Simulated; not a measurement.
# B3F2: a trial structure relaxed, part 3 of 3

The task: take a trial cell of B3F2 to zero force and stress.

DFT PBE, scalar-relativistic, plane waves, PAW. Earlier steps stand in the parts before.

### Step 6. Spin check on a coarse mesh

The input, input.yaml:

```yaml
crystal:
  lattice:
    - [4.105203404, 0.0, 0.0]
    - [-2.052601702, 3.5552104356, 0.0]
    - [0.0, 0.0, 3.2058335258]
  atoms:
    - { symbol: B, position: [0.0, 0.0, 0.7596610636] }
    - { symbol: B, position: [0.0, 0.0, 0.2403389364] }
    - { symbol: B, position: [0.6666666667, 0.3333333333, 0.0] }
    - { symbol: F, position: [0.6666666667, 0.3333333333, 0.5], spin: 1.0 }
    - { symbol: F, position: [0.3333333333, 0.6666666667, 0.0], spin: 1.0 }
basis:
  ecutwfc: 420
kpoints:
  mp_grid: { grid: [6, 6, 6] }
hamiltonian:
  xc: pbe
scf:
  occupations: { method: gaussian, width: 0.1 }
  lower_state_search: "off"
output:
  forces: true
  stress: true
  eigenvalues: true
  populations: true
magnetization:
  spin_polarized: true
```

On the command line:

```sh
> dft run input.yaml --threads 1 --pin off --max-ram 2560MiB --backend cpu --events-out ev --progress --plain --runs-dir out
```

What it wrote (excerpt; [...] marks lines left out):

```text
[...]
SCF converged after 19 iterations
Magnetization: 0.0000 μB (11.5000 up, 11.5000 down)
Absolute magnetization: 0.0000 μB (∫|ρ↑−ρ↓|, with the PAW one-centre terms)
Spin contamination: 0.0000 ħ² per cell (⟨S²⟩ above its minimum at these occupations)
[...]
  k-point 0 ↑: bands = ["-20.8744", "-16.6455", "-5.2137", "-3.5146", "-2.0938", "-2.0938", "1.1039", "1.1039", "2.0186", "2.5155", "4.9323", "4.9323", "5.2718", "10.3443", "10.3443", "12.4251", "14.7501", "14.7501"]
[...]
--- Löwdin populations: 5 sites ---
  site symbol       q [e]    m [muB]
     0      B      2.9354    -0.0000
     1      B      2.9354    -0.0000
     2      B      2.4309     0.0000
     3      F      7.1525    -0.0000
     4      F      7.3863    -0.0000
  spilling = 0.006935 (of n_electrons = 23.000000)
```

It took 6 s on 1 thread of Intel Xeon Platinum 8488C (Sapphire Rapids), shared host; peak memory 0.38 GiB.

Site by site:

```tsv
atom	Löwdin electrons
B1	2.94
B2	2.94
B3	2.43
F4	7.15
F5	7.39
```

The Löwdin counts miss 0.16 of the 23 electrons, which the atomic orbitals do not span, so they are no charges.

The same cell is solved with trial moments on F. The largest site moment that stays is 0.00 μB and the cell's total 0.00 μB. The workflow keeps spin only above 0.25 μB on a site, so the next run goes without spin.

### Step 7. Final relaxation

The end of the coarse run is made exact in the group found at a tolerance of 0.06 Å and reduced to its primitive cell.

The input, input.yaml:

```yaml
crystal:
  lattice:
    - [4.105203404, 0.0, 0.0]
    - [-2.052601702, 3.5552104356, 0.0]
    - [0.0, 0.0, 3.2058335258]
  atoms:
    - { symbol: B, position: [0.0, 0.0, 0.7596610636] }
    - { symbol: B, position: [0.0, 0.0, 0.2403389364] }
    - { symbol: B, position: [0.6666666667, 0.3333333333, 0.0] }
    - { symbol: F, position: [0.6666666667, 0.3333333333, 0.5] }
    - { symbol: F, position: [0.3333333333, 0.6666666667, 0.0] }
basis:
  ecutwfc: 420
kpoints:
  mp_grid: { grid: [12, 12, 12] }
hamiltonian:
  xc: pbe
scf:
  occupations: { method: gaussian, width: 0.1 }
output:
  forces: true
  stress: true
  eigenvalues: true
  write_density: true
  write_potential: true
  elf: true
  volumetric_format: npy
relax:
  adjacent_minimum: "off"
  f_tol: 0.01
  max_steps: 80
  cell: { stress_tol: 0.05 }
```

On the command line:

```sh
> dft run input.yaml --threads 1 --pin off --max-ram 2560MiB --backend cpu --events-out ev --progress --plain --runs-dir out
```

What it wrote (excerpt; [...] marks lines left out):

```text
Warning: RAYON_NUM_THREADS=1 ignored (pool sized by the plan → 1); use --threads N
[...]
[... 4 set-up lines as earlier in the session ...]
[...]
Crystal: 5 atoms, lattice volume = 46.789 Å³
[...]
    - [4.092769050617554, 0.0, 0.0]
    - [-2.046384525308777, 3.544441969657522, 0.0]
    - [0.0, 0.0, 3.2108952087630804]
  atoms:
    - { symbol: B, position: [1.554312234387978e-17, -8.881784196952783e-17, 0.7602556466247004] }
    - { symbol: B, position: [1.554312234387978e-17, -8.881784196952783e-17, 0.23974435337529976] }
    - { symbol: B, position: [0.6666666666666666, 0.3333333333333332, 0.0] }
    - { symbol: F, position: [0.6666666666666666, 0.3333333333333332, 0.49999999999999994] }
    - { symbol: F, position: [0.3333333333333333, 0.6666666666666665, 0.0] }
```

Run time: 33 s. Hardware: 1 thread of Intel Xeon Platinum 8488C (Sapphire Rapids), shared host; peak memory 0.48 GiB.

The steps of the relaxation:

```
step  E - E(step 1) (eV/cell)  largest force component (eV/Å)  pressure (GPa)  volume (Å³)
   1                   0.0000                          0.1396           -0.21        46.79
   2                  -0.0014                          0.0644            0.09        46.60
   3                  -0.0016                          0.0166            0.06        46.58
   4                  -0.0016                          0.0052            0.01        46.58
   5                  -0.0008                          0.0051           -0.02        46.58
```

Step 1 is the start. Step 5 repeats the geometry before it on a plane-wave basis chosen anew for that cell, so its energy need not be comparable with the rows above.

|  | before | after | change |
| --- | --- | --- | --- |
| a (Å) | 4.105 | 4.093 | -0.3 % |
| b (Å) | 4.105 | 4.093 | -0.3 % |
| c (Å) | 3.206 | 3.211 | +0.2 % |
| volume (Å³/atom) | 9.36 | 9.32 | -0.4 % |
| shortest distance (Å) | 1.541 | 1.540 | -0.1 % |
| space group (0.01 Å) | P-6m2 | P-6m2 | same |

The run keeps the 12 symmetry operations of the start, so it could not have lowered the symmetry.

Density in a lattice plane of the grid's cell (edges 4.09 and 3.21 Å, at 0.333 of the third edge), which holds B and F.

Ten even steps from ' ' (0.07 e/Å³) to '@' (13.25 e/Å³):
```
                                                
                                                
                                                
                                                
                            ..........          
                          ..::--==--::..        
                          ::==**##**==::        
                        ..::++%%@@%%++::..      
                          ::==**##**==::        
                          ..::--==--::..        
                            ..........          
                                                
                                                
                                                
                                                
                                                
```
Columns run along the first of these edges and rows up along the second, over one cell in 24 and 16 even steps from the bottom left corner. Atoms in the plane (fractional): B at (0.67, 0.00), F at (0.67, 0.50).

ELF in the same plane.

Values, 10 rows by 12 columns:
```
0.18 0.11 0.10 0.11 0.18 0.42 0.54 0.30 0.14 0.30 0.54 0.42
0.13 0.10 0.10 0.10 0.13 0.19 0.30 0.45 0.55 0.45 0.30 0.19
0.07 0.10 0.11 0.10 0.07 0.09 0.33 0.64 0.73 0.64 0.33 0.09
0.04 0.12 0.17 0.12 0.04 0.17 0.66 0.77 0.65 0.77 0.66 0.16
0.04 0.13 0.22 0.13 0.04 0.24 0.76 0.74 0.46 0.75 0.76 0.24
0.04 0.12 0.17 0.12 0.04 0.17 0.66 0.77 0.65 0.77 0.66 0.16
0.07 0.10 0.11 0.10 0.07 0.09 0.33 0.64 0.73 0.64 0.33 0.09
0.13 0.10 0.10 0.10 0.13 0.19 0.30 0.45 0.55 0.45 0.30 0.19
0.18 0.11 0.10 0.11 0.18 0.42 0.54 0.30 0.14 0.30 0.54 0.42
0.19 0.11 0.10 0.11 0.20 0.52 0.65 0.18 0.02 0.18 0.65 0.52
```
Columns run along the first of these edges and rows up along the second, over one cell in 12 and 10 even steps from the bottom left corner. Atoms in the plane (fractional): B at (0.67, 0.00), F at (0.67, 0.50).

Both are smooth fields of the valence electrons: close to the nuclei they are not physical.

Maxima of ELF outside the ion cores: 0.99 on the B–B line, 0.7 Å from B; 0.83 in the shell around F, 0.6 Å from F; 0.83 beside F, off the lines to its neighbours, 0.5 Å from F.

### Step 8. Changed: structure, mp_grid.grid [18, 18, 18], spin_polarized true

The input, input.yaml:

```yaml
crystal:
  lattice:
    - [4.0927690506, 0.0, 0.0]
    - [-2.0463845253, 3.5444419697, 0.0]
    - [0.0, 0.0, 3.2108952088]
  atoms:
    - { symbol: B, position: [0.0, 0.0, 0.7602556466] }
    - { symbol: B, position: [0.0, 0.0, 0.2397443534] }
    - { symbol: B, position: [0.6666666667, 0.3333333333, 0.0] }
    - { symbol: F, position: [0.6666666667, 0.3333333333, 0.5] }
    - { symbol: F, position: [0.3333333333, 0.6666666667, 0.0] }
basis:
  ecutwfc: 420
kpoints:
  mp_grid: { grid: [18, 18, 18] }
hamiltonian:
  xc: pbe
scf:
  occupations: { method: gaussian, width: 0.1 }
output:
  forces: true
  eigenvalues: true
  stress: true
magnetization:
  spin_polarized: true
```

On the command line:

```sh
> dft run input.yaml --threads 1 --pin off --max-ram 2560MiB --backend cpu --events-out ev --progress --plain --runs-dir out
```

What it wrote (excerpt; [...] marks lines left out):

```text
Warning: RAYON_NUM_THREADS=1 ignored (pool sized by the plan → 1); use --threads N
[...]
[... 4 set-up lines as earlier in the session ...]
[...]
Crystal: 5 atoms, lattice volume = 46.579 Å³
[...]
  atom   5  F     -0.00000000    -0.00000000     0.00000000
[...]
--- Stress (GPa, compression-positive) ---
        0.005772       0.000000       0.000000
        0.000000       0.005772       0.000000
        0.000000       0.000000       0.035682
  P = ⅓ Tr σ = 0.0157 GPa (0.157 kbar)
--- Band table (eV; the first three rows and the last of 740) ---
  k-point 0 ↑: bands = ["-20.7993", "-16.6289", "-5.1186", "-3.4640", "-2.0278", "-2.0278", "1.1211", "1.1211", "2.0676", "2.5276", "4.9903", "4.9903", "5.3651", "10.4405", "10.4405", "12.4257", "14.7611"]
[...]
```

It took 42 s on 1 thread of Intel Xeon Platinum 8488C (Sapphire Rapids), shared host; peak memory 0.84 GiB.

```tsv
run	ending	energy change	pressure (GPa)	gap (eV)	force (eV/Å)	cycles	time
step 7	converged	0	0.0	0.00	0.01	-	33 s
variant	converged	+0.1 meV/atom	0.0	0.00	0.00	16	42 s
```


### Step 9. Summary of results

What follows sums up all 3 parts. Changes of volume or cell count from the first structure of part 1.

| quantity | value |
| --- | --- |
| symmetry at the end (tolerance 0.05 Å) | space group P-6m2 (No. 187) |
| conventional cell | a = 4.093 Å, b = 4.093 Å, c = 3.211 Å, α = 90.00°, β = 90.00°, γ = 120.00° |
| volume | 9.32 Å³/atom |
| energy over the elements (uncorrected; H, N, O, F and Cl as molecules) | +0.42 eV/atom |
| gap on the mesh | none (metal) |

What this shows: The space group P-6m2 (No. 187) is kept, and the volume per atom grows by 6.8 % from the first guess. With a positive formation energy it can't be a ground state. No finished test with a distortion of lower symmetry is shown, so the end may be a saddle point. A spin-polarised run here lost its starting moments, which speaks against magnetism, though one start doesn't rule it out. Other magnetic orders were not searched.
